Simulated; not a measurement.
# ZrGe+ (sextet): PBE, BLYP, r2SCAN, B97M-V, PBE0, B3LYP, wB97M-V, B2PLYP over vertical gaps between states, def2-QZVPP

How well do these functionals follow the top wave-function level for ZrGe+ (sextet) over vertical gaps between states?

Program: an electronic-structure code, Gaussian basis. Level of theory: def2-QZVPP, all electrons in the functionals, frozen cores in the correlation of double hybrids and RPA. These are calculated values, not measurements.

To be run: PBE, BLYP, r2SCAN, B97M-V, PBE0, B3LYP, wB97M-V, B2PLYP, at charge 1, sextet; charge 1, quartet; charge 1, octet.

6 further runs of the same task are left out: 6 set aside as unsound or not needed.

## 1. The system

The geometry is a PBE0/def2-TZVP stationary point (not a proven minimum). No spin-orbit coupling is included. Elements past krypton take def2 core potentials. The filled d shell of Ge may be among the frozen orbitals whatever the setting's name suggests; the logs give the count.

2 atoms, charge 1, spin multiplicity 6.

Atoms are counted from 1 here; the program's logs count them from 0.

Bond lengths: Zr1–Ge2 2.577 Å.

No dispersion term is added; B97M-V, wB97M-V hold VV10 nonlocal correlation. B3LYP takes the VWN-RPA correlation.

The geometry shown and the zero of energy belong to the point charge 1, sextet. The yardstick, RCCSD(T), and other wave-function levels (R restricted, U unrestricted, valence and pair active spaces) come from earlier runs.

## 2. PBE, charge 1, sextet

Input file in.yaml:

```yaml
crystal:
  periodic: [false, false, false]
  atoms:
    - {symbol: Zr, position_ang: [0.000000, 0.000000, 0.000000]}
    - {symbol: Ge, position_ang: [0.000000, 0.000000, 2.577000]}
basis:
  gaussian: {orbitals: "def2-QZVPP.json"}
total_charge: 1
magnetization: {spin_polarized: true, initial_magnetization: 5}
hamiltonian: {xc: {name: PBE}}
output: {orbitals: {seedname: orbitals}}
```

On the command line:

```sh
> dft run in.yaml --threads 2 --pin off --events-out ev --progress --plain --max-ram 24576MiB --backend cuda --devices 0, --max-vram 18GiB
```

The program printed:

```text
Functional definition: PBE
  name "PBE"
  cite "Perdew, Burke & Ernzerhof, Phys. Rev. Lett. 77, 3865 (1996) doi:10.1103/PhysRevLett.77.3865"
  parent pbe
  parameter kappa = 0.804
  parameter beta = 0.06672455060314922
  exchange = pbe_x(kappa = kappa, mu = beta*pi^2/3)
  correlation = pbe_c(beta = beta)
871 factors; their error is unknown
mean field evaluation 1: about -57775.2845 eV, gradient 3.2e1 eV
mean field evaluation 2: about -57754.4707 eV, gradient 5.8e1 eV
mean field evaluation 4: about -57779.8996 eV, gradient 1.3e1 eV
mean field evaluation 8: about -57781.2235 eV, gradient 5.2e-2 eV
mean field evaluation 16: about -57781.2149 eV, gradient 2.7e-5 eV
mean field evaluation 32: about -57779.4907 eV, gradient 8.0e0 eV
mean field evaluation 64: about -57781.1038 eV, gradient 5.3e0 eV
mean field evaluation 96: about -57781.1607 eV, gradient 3.3e0 eV
mean field evaluation 128: about -57779.4907 eV, gradient 8.0e0 eV
mean field evaluation 160: about -57781.2149 eV, gradient 1.5e-4 eV
mean field -57781.21490356 eV, -2123.4204821917 hartree, gradient 2.1e-5 eV, S^2 8.751493; 7 other end points of the search recorded, 0 dependent functions left out
reference -57781.21494967 eV, -2123.4204838861 hartree; 24, 19 occupied and 146, 151 virtual orbitals, 871 factors
Total energy: -57781.21494967 eV, -2123.4204838861 hartree
```

Wall time 16 s (1 × H100 (card shared with other runs) with 2 threads of AMD EPYC 7R13, shared host); peak host memory 0.82 GiB.

From the report: ⟨S²⟩ of the determinant 8.751 (pure sextet: 8.75).

## 3. PBE, charge 1, quartet

in.yaml, as its differences from that of step 2:

```diff
@@ -8,3 +8,3 @@
 total_charge: 1
-magnetization: {spin_polarized: true, initial_magnetization: 5}
+magnetization: {spin_polarized: true, initial_magnetization: 3}
 hamiltonian: {xc: {name: PBE}}
```

Same command.

The program printed, shortened:

```text
Functional definition: PBE
  name "PBE"
  cite "Perdew, Burke & Ernzerhof, Phys. Rev. Lett. 77, 3865 (1996) doi:10.1103/PhysRevLett.77.3865"
  parent pbe
[...]
871 factors; their error is unknown
[...]
mean field -57781.30157761 eV, -2123.4236674043 hartree, gradient 3.4e-6 eV, S^2 3.827519; 14 other end points of the search recorded, 0 dependent functions left out
reference -57781.30161807 eV, -2123.4236688911 hartree; 23, 20 occupied and 147, 150 virtual orbitals, 871 factors
Total energy: -57781.30161807 eV, -2123.4236688911 hartree
```

Wall time 16 s (1 × H100 (card shared with other runs) with 2 threads of AMD EPYC 7R13, shared host); peak host memory 0.84 GiB.

From the report: ⟨S²⟩ of the determinant 3.828 (pure quartet: 3.75).

From charge 1, sextet: -8.4 kJ/mol.

## 4. PBE, charge 1, octet

in.yaml, as its differences from that of step 3:

```diff
@@ -8,3 +8,3 @@
 total_charge: 1
-magnetization: {spin_polarized: true, initial_magnetization: 3}
+magnetization: {spin_polarized: true, initial_magnetization: 7}
 hamiltonian: {xc: {name: PBE}}
```

The command is unchanged.

The program printed, shortened:

```text
Functional definition: PBE
  name "PBE"
  cite "Perdew, Burke & Ernzerhof, Phys. Rev. Lett. 77, 3865 (1996) doi:10.1103/PhysRevLett.77.3865"
  parent pbe
[...]
871 factors; their error is unknown
[...]
mean field -57773.44308940 eV, -2123.1348732892 hartree, gradient 1.7e-6 eV, S^2 15.751922; 18 other end points of the search recorded, 0 dependent functions left out
reference -57773.44313422 eV, -2123.1348749363 hartree; 25, 18 occupied and 145, 152 virtual orbitals, 871 factors
Total energy: -57773.44313422 eV, -2123.1348749363 hartree
```

It took 32 s on 1 × H100 (card shared with other runs) with 2 threads of AMD EPYC 7R13, shared host; peak host memory 0.82 GiB.

From the report: ⟨S²⟩ of the determinant 15.752 (pure octet: 15.75).

From charge 1, sextet: +749.9 kJ/mol.

## 5. BLYP, charge 1, sextet

in.yaml, as its differences from that of step 4:

```diff
@@ -8,4 +8,3 @@
 total_charge: 1
-magnetization: {spin_polarized: true, initial_magnetization: 7}
-hamiltonian: {xc: {name: PBE}}
-output: {orbitals: {seedname: orbitals}}
+magnetization: {spin_polarized: true, initial_magnetization: 5}
+hamiltonian: {xc: {name: BLYP}}
```

Same command.

The program printed, shortened:

```text
Functional definition: BLYP
  name "BLYP"
  cite "Becke, Phys. Rev. A 38, 3098 (1988) doi:10.1103/PhysRevA.38.3098"
  cite "Lee, Yang & Parr, Phys. Rev. B 37, 785 (1988) doi:10.1103/PhysRevB.37.785"
[...]
871 factors; their error is unknown
[...]
mean field -57790.34322581 eV, -2123.7559418471 hartree, gradient 3.6e-5 eV, S^2 8.750934; 9 other end points of the search recorded, 0 dependent functions left out
reference -57790.34348848 eV, -2123.7559514999 hartree; 24, 19 occupied and 146, 151 virtual orbitals, 871 factors
Total energy: -57790.34348848 eV, -2123.7559514999 hartree
```

Wall time 19 s (1 × H100 (card shared with other runs) with 2 threads of AMD EPYC 7R13, shared host); peak host memory 0.82 GiB.

From the report: ⟨S²⟩ of the determinant 8.751 (pure sextet: 8.75).

## 6. BLYP, charge 1, quartet

in.yaml, as its differences from that of step 5:

```diff
@@ -8,3 +8,3 @@
 total_charge: 1
-magnetization: {spin_polarized: true, initial_magnetization: 5}
+magnetization: {spin_polarized: true, initial_magnetization: 3}
 hamiltonian: {xc: {name: BLYP}}
```

Launched as before.

The program printed, shortened:

```text
Functional definition: BLYP
  name "BLYP"
  cite "Becke, Phys. Rev. A 38, 3098 (1988) doi:10.1103/PhysRevA.38.3098"
  cite "Lee, Yang & Parr, Phys. Rev. B 37, 785 (1988) doi:10.1103/PhysRevB.37.785"
[...]
871 factors; their error is unknown
[...]
mean field -57790.61658983 eV, -2123.7659877893 hartree, gradient 5.2e-6 eV, S^2 3.783692; 9 other end points of the search recorded, 0 dependent functions left out
reference -57790.61684816 eV, -2123.7659972828 hartree; 23, 20 occupied and 147, 150 virtual orbitals, 871 factors
Total energy: -57790.61684816 eV, -2123.7659972828 hartree
```

It took 18 s on 1 × H100 (card shared with other runs) with 2 threads of AMD EPYC 7R13, shared host; peak host memory 0.84 GiB.

From the report: ⟨S²⟩ of the determinant 3.784 (pure quartet: 3.75).

From charge 1, sextet: -26.4 kJ/mol.

## 7. BLYP, charge 1, octet

in.yaml, as its differences from that of step 6:

```diff
@@ -8,3 +8,3 @@
 total_charge: 1
-magnetization: {spin_polarized: true, initial_magnetization: 3}
+magnetization: {spin_polarized: true, initial_magnetization: 7}
 hamiltonian: {xc: {name: BLYP}}
```

The command is unchanged.

The program printed, shortened:

```text
Functional definition: BLYP
  name "BLYP"
  cite "Becke, Phys. Rev. A 38, 3098 (1988) doi:10.1103/PhysRevA.38.3098"
  cite "Lee, Yang & Parr, Phys. Rev. B 37, 785 (1988) doi:10.1103/PhysRevB.37.785"
[...]
871 factors; their error is unknown
[...]
mean field -57782.10265659 eV, -2123.4531065140 hartree, gradient 9.2e-6 eV, S^2 15.751265; 12 other end points of the search recorded, 0 dependent functions left out
reference -57782.10294997 eV, -2123.4531172954 hartree; 25, 18 occupied and 145, 152 virtual orbitals, 871 factors
Total energy: -57782.10294997 eV, -2123.4531172954 hartree
```

It took 23 s on 1 × H100 (card shared with other runs) with 2 threads of AMD EPYC 7R13, shared host; peak host memory 0.84 GiB.

From the report: ⟨S²⟩ of the determinant 15.751 (pure octet: 15.75).

From charge 1, sextet: +795.1 kJ/mol.

## 8. r2SCAN, charge 1, sextet

in.yaml, as its differences from that of step 7:

```diff
@@ -8,3 +8,3 @@
 total_charge: 1
-magnetization: {spin_polarized: true, initial_magnetization: 7}
-hamiltonian: {xc: {name: BLYP}}
+magnetization: {spin_polarized: true, initial_magnetization: 5}
+hamiltonian: {xc: {name: r2SCAN}}
```

Same command.

The program printed, shortened:

```text
Functional definition: r2SCAN
  name "r2SCAN"
  cite "Furness, Kaplan, Ning, Perdew & Sun, J. Phys. Chem. Lett. 11, 8208 (2020) doi:10.1021/acs.jpclett.0c02405"
  cite "Furness, Kaplan, Ning, Perdew & Sun, J. Phys. Chem. Lett. 11, 9248 (2020) doi:10.1021/acs.jpclett.0c03077"
  parent r2scan
[...]
871 factors; their error is unknown
[...]
mean field -57789.78335394 eV, -2123.7353669353 hartree, gradient 2.5e-6 eV, S^2 8.753957; 12 other end points of the search recorded, 0 dependent functions left out
reference -57789.78337521 eV, -2123.7353677169 hartree; 24, 19 occupied and 146, 151 virtual orbitals, 871 factors
Total energy: -57789.78337521 eV, -2123.7353677169 hartree
```

Run time: 21 s. Hardware: 1 × H100 (card shared with other runs) with 2 threads of AMD EPYC 7R13, shared host; peak host memory 0.89 GiB.

From the report: ⟨S²⟩ of the determinant 8.754 (pure sextet: 8.75).

## 9. r2SCAN, charge 1, quartet

in.yaml, as its differences from that of step 8:

```diff
@@ -8,3 +8,3 @@
 total_charge: 1
-magnetization: {spin_polarized: true, initial_magnetization: 5}
+magnetization: {spin_polarized: true, initial_magnetization: 3}
 hamiltonian: {xc: {name: r2SCAN}}
```

The command is unchanged.

The program printed, shortened:

```text
Functional definition: r2SCAN
  name "r2SCAN"
  cite "Furness, Kaplan, Ning, Perdew & Sun, J. Phys. Chem. Lett. 11, 8208 (2020) doi:10.1021/acs.jpclett.0c02405"
  cite "Furness, Kaplan, Ning, Perdew & Sun, J. Phys. Chem. Lett. 11, 9248 (2020) doi:10.1021/acs.jpclett.0c03077"
  parent r2scan
[...]
871 factors; their error is unknown
[...]
mean field -57789.65565015 eV, -2123.7306739075 hartree, gradient 8.1e-6 eV, S^2 3.982461; 4 other end points of the search recorded, 0 dependent functions left out
reference -57789.65567158 eV, -2123.7306746950 hartree; 23, 20 occupied and 147, 150 virtual orbitals, 871 factors
Total energy: -57789.65567158 eV, -2123.7306746950 hartree
```

Run time: 19 s. Hardware: 1 × H100 (card shared with other runs) with 2 threads of AMD EPYC 7R13, shared host; peak host memory 0.88 GiB.

From the report: ⟨S²⟩ of the determinant 3.982 (pure quartet: 3.75).

From charge 1, sextet: +12.3 kJ/mol.

## 10. r2SCAN, charge 1, octet

in.yaml, as its differences from that of step 9:

```diff
@@ -8,3 +8,3 @@
 total_charge: 1
-magnetization: {spin_polarized: true, initial_magnetization: 3}
+magnetization: {spin_polarized: true, initial_magnetization: 7}
 hamiltonian: {xc: {name: r2SCAN}}
```

Same command.

The program printed, shortened:

```text
Functional definition: r2SCAN
  name "r2SCAN"
  cite "Furness, Kaplan, Ning, Perdew & Sun, J. Phys. Chem. Lett. 11, 8208 (2020) doi:10.1021/acs.jpclett.0c02405"
  cite "Furness, Kaplan, Ning, Perdew & Sun, J. Phys. Chem. Lett. 11, 9248 (2020) doi:10.1021/acs.jpclett.0c03077"
  parent r2scan
[...]
871 factors; their error is unknown
[...]
mean field -57782.79610662 eV, -2123.4785903324 hartree, gradient 2.9e-6 eV, S^2 15.754250; 14 other end points of the search recorded, 0 dependent functions left out
reference -57782.79612606 eV, -2123.4785910468 hartree; 25, 18 occupied and 145, 152 virtual orbitals, 871 factors
Total energy: -57782.79612606 eV, -2123.4785910468 hartree
```

Wall time 19 s (1 × H100 (card shared with other runs) with 2 threads of AMD EPYC 7R13, shared host); peak host memory 0.89 GiB.

From the report: ⟨S²⟩ of the determinant 15.754 (pure octet: 15.75).

From charge 1, sextet: +674.2 kJ/mol.

## 11. B97M-V, charge 1, sextet

in.yaml, as its differences from that of step 10:

```diff
@@ -8,3 +8,3 @@
 total_charge: 1
-magnetization: {spin_polarized: true, initial_magnetization: 7}
-hamiltonian: {xc: {name: r2SCAN}}
+magnetization: {spin_polarized: true, initial_magnetization: 5}
+hamiltonian: {xc: {name: B97M-V}}
```

Launched as before.

The program printed, shortened:

```text
Functional definition: B97M-V
  name "B97M-V"
  cite "Mardirossian & Head-Gordon, J. Chem. Phys. 142, 074111 (2015) doi:10.1063/1.4907719"
  cite "Becke, J. Chem. Phys. 107, 8554 (1997) doi:10.1063/1.475007"
  cite "Vydrov & Van Voorhis, J. Chem. Phys. 133, 244103 (2010) doi:10.1063/1.3521275"
  # Of w^i u^j: cxij and so on, Table III.
[...]
  gx(w, u) = cx00 + cx01*u + cx02*u^2 + (cx10 + cx11*u)*w
  gss(w, u) = css00 + css02*u^2 + css10*w + (css32*w^3 + css42*w^4)*u^2
  gos(w, u) = cos00 + cos01*u + cos03*u^3 + cos10*w + cos32*w^3*u^2
[...]
      + integral(e_c_pw_mod_opposite_spin*gos(b97_w_opposite, b97_u_opposite)) + vv10(b, c)
871 factors; their error is unknown
[...]
mean field -57778.88434911 eV, -2123.3348358954 hartree, gradient 1.4e-5 eV, S^2 8.752731; 11 other end points of the search recorded, 0 dependent functions left out
reference -57778.88441384 eV, -2123.3348382743 hartree; 24, 19 occupied and 146, 151 virtual orbitals, 871 factors
Total energy: -57778.88441384 eV, -2123.3348382743 hartree
```

Run time: 39 s. Hardware: 1 × H100 (card shared with other runs) with 2 threads of AMD EPYC 7R13, shared host; peak host memory 0.98 GiB.

From the report: ⟨S²⟩ of the determinant 8.753 (pure sextet: 8.75).

## 12. B97M-V, charge 1, quartet

in.yaml, as its differences from that of step 11:

```diff
@@ -8,3 +8,3 @@
 total_charge: 1
-magnetization: {spin_polarized: true, initial_magnetization: 5}
+magnetization: {spin_polarized: true, initial_magnetization: 3}
 hamiltonian: {xc: {name: B97M-V}}
```

Launched as before.

The program printed, shortened:

```text
Functional definition: B97M-V
  name "B97M-V"
  cite "Mardirossian & Head-Gordon, J. Chem. Phys. 142, 074111 (2015) doi:10.1063/1.4907719"
  cite "Becke, J. Chem. Phys. 107, 8554 (1997) doi:10.1063/1.475007"
  cite "Vydrov & Van Voorhis, J. Chem. Phys. 133, 244103 (2010) doi:10.1063/1.3521275"
  # Of w^i u^j: cxij and so on, Table III.
[...]
  gx(w, u) = cx00 + cx01*u + cx02*u^2 + (cx10 + cx11*u)*w
  gss(w, u) = css00 + css02*u^2 + css10*w + (css32*w^3 + css42*w^4)*u^2
  gos(w, u) = cos00 + cos01*u + cos03*u^3 + cos10*w + cos32*w^3*u^2
[...]
      + integral(e_c_pw_mod_opposite_spin*gos(b97_w_opposite, b97_u_opposite)) + vv10(b, c)
871 factors; their error is unknown
[...]
mean field -57778.80230546 eV, -2123.3318208468 hartree, gradient 6.8e-6 eV, S^2 3.798022; 6 other end points of the search recorded, 0 dependent functions left out
reference -57778.80236264 eV, -2123.3318229481 hartree; 23, 20 occupied and 147, 150 virtual orbitals, 871 factors
Total energy: -57778.80236264 eV, -2123.3318229481 hartree
```

It took 44 s on 1 × H100 (card shared with other runs) with 2 threads of AMD EPYC 7R13, shared host; peak host memory 0.98 GiB.

From the report: ⟨S²⟩ of the determinant 3.798 (pure quartet: 3.75).

From charge 1, sextet: +7.9 kJ/mol.

## 13. B97M-V, charge 1, octet

in.yaml, as its differences from that of step 12:

```diff
@@ -8,3 +8,3 @@
 total_charge: 1
-magnetization: {spin_polarized: true, initial_magnetization: 3}
+magnetization: {spin_polarized: true, initial_magnetization: 7}
 hamiltonian: {xc: {name: B97M-V}}
```

The command is unchanged.

The program printed, shortened:

```text
Functional definition: B97M-V
  name "B97M-V"
  cite "Mardirossian & Head-Gordon, J. Chem. Phys. 142, 074111 (2015) doi:10.1063/1.4907719"
  cite "Becke, J. Chem. Phys. 107, 8554 (1997) doi:10.1063/1.475007"
  cite "Vydrov & Van Voorhis, J. Chem. Phys. 133, 244103 (2010) doi:10.1063/1.3521275"
  # Of w^i u^j: cxij and so on, Table III.
[...]
  gx(w, u) = cx00 + cx01*u + cx02*u^2 + (cx10 + cx11*u)*w
  gss(w, u) = css00 + css02*u^2 + css10*w + (css32*w^3 + css42*w^4)*u^2
  gos(w, u) = cos00 + cos01*u + cos03*u^3 + cos10*w + cos32*w^3*u^2
[...]
      + integral(e_c_pw_mod_opposite_spin*gos(b97_w_opposite, b97_u_opposite)) + vv10(b, c)
871 factors; their error is unknown
[...]
mean field -57771.04973121 eV, -2123.0469189979 hartree, gradient 7.9e-6 eV, S^2 15.752748; 12 other end points of the search recorded, 0 dependent functions left out
reference -57771.04979413 eV, -2123.0469213104 hartree; 25, 18 occupied and 145, 152 virtual orbitals, 871 factors
Total energy: -57771.04979413 eV, -2123.0469213104 hartree
```

Wall time 42 s (1 × H100 (card shared with other runs) with 2 threads of AMD EPYC 7R13, shared host); peak host memory 0.99 GiB.

From the report: ⟨S²⟩ of the determinant 15.753 (pure octet: 15.75).

From charge 1, sextet: +755.9 kJ/mol.

## 14. PBE0, charge 1, sextet

in.yaml, as its differences from that of step 13:

```diff
@@ -8,3 +8,4 @@
 total_charge: 1
-magnetization: {spin_polarized: true, initial_magnetization: 7}
-hamiltonian: {xc: {name: B97M-V}}
+magnetization: {spin_polarized: true, initial_magnetization: 5}
+hamiltonian: {xc: {name: PBE0}}
+output: {orbitals: {seedname: orbitals}}
```

The command is unchanged.

The program printed:

```text
Functional definition: PBE0
  name "PBE0"
  cite "Adamo & Barone, J. Chem. Phys. 110, 6158 (1999) doi:10.1063/1.478522"
  cite "Perdew, Burke & Ernzerhof, Phys. Rev. Lett. 77, 3865 (1996) doi:10.1103/PhysRevLett.77.3865"
  parent pbe
  parameter a = 0.25
  parameter kappa = 0.804
  parameter beta = 0.06672455060314922
  exchange = (1 - a)*pbe_x(kappa = kappa, mu = beta*pi^2/3) + a*exact_x
  correlation = pbe_c(beta = beta)
982 factors; their error is unknown
mean field evaluation 1: about -57779.8159 eV, gradient 2.1e1 eV
mean field evaluation 2: about -57778.9726 eV, gradient 2.4e1 eV
mean field evaluation 4: about -57781.7781 eV, gradient 2.2e0 eV
mean field evaluation 8: about -57781.9524 eV, gradient 2.9e-1 eV
mean field evaluation 16: about -57781.9525 eV, gradient 6.6e-5 eV
mean field evaluation 32: about -57781.9525 eV, gradient 2.4e-5 eV
mean field -57781.95251988 eV, -2123.4475890913 hartree, gradient 2.4e-5 eV, S^2 8.752680; 3 other end points of the search recorded, 0 dependent functions left out
reference -57781.95255538 eV, -2123.4475903959 hartree; 24, 19 occupied and 146, 151 virtual orbitals, 982 factors
Total energy: -57781.95255538 eV, -2123.4475903959 hartree
```

Wall time 15 s (1 × H100 (card shared with other runs) with 2 threads of AMD EPYC 7R13, shared host); peak host memory 0.81 GiB.

From the report: ⟨S²⟩ of the determinant 8.753 (pure sextet: 8.75).

## 15. PBE0, charge 1, quartet

in.yaml, as its differences from that of step 14:

```diff
@@ -8,3 +8,3 @@
 total_charge: 1
-magnetization: {spin_polarized: true, initial_magnetization: 5}
+magnetization: {spin_polarized: true, initial_magnetization: 3}
 hamiltonian: {xc: {name: PBE0}}
```

Same command.

The program printed:

```text
Functional definition: PBE0
  name "PBE0"
  cite "Adamo & Barone, J. Chem. Phys. 110, 6158 (1999) doi:10.1063/1.478522"
  cite "Perdew, Burke & Ernzerhof, Phys. Rev. Lett. 77, 3865 (1996) doi:10.1103/PhysRevLett.77.3865"
  parent pbe
  parameter a = 0.25
  parameter kappa = 0.804
  parameter beta = 0.06672455060314922
  exchange = (1 - a)*pbe_x(kappa = kappa, mu = beta*pi^2/3) + a*exact_x
  correlation = pbe_c(beta = beta)
982 factors; their error is unknown
mean field evaluation 1: about -57778.5387 eV, gradient 2.2e1 eV
mean field evaluation 2: about -57770.2320 eV, gradient 4.0e1 eV
mean field evaluation 4: about -57781.2640 eV, gradient 5.1e0 eV
mean field evaluation 8: about -57781.4549 eV, gradient 1.4e-1 eV
mean field evaluation 16: about -57781.6085 eV, gradient 3.4e-3 eV
mean field evaluation 32: about -57781.6305 eV, gradient 3.0e0 eV
mean field -57781.89189656 eV, -2123.4453612254 hartree, gradient 1.2e-5 eV, S^2 3.804022; 2 other end points of the search recorded, 0 dependent functions left out
reference -57781.89192742 eV, -2123.4453623595 hartree; 23, 20 occupied and 147, 150 virtual orbitals, 982 factors
Total energy: -57781.89192742 eV, -2123.4453623595 hartree
```

Wall time 15 s (1 × H100 (card shared with other runs) with 2 threads of AMD EPYC 7R13, shared host); peak host memory 0.84 GiB.

From the report: ⟨S²⟩ of the determinant 3.804 (pure quartet: 3.75).

From charge 1, sextet: +5.8 kJ/mol.

(Part 1 of 2 ends here.)
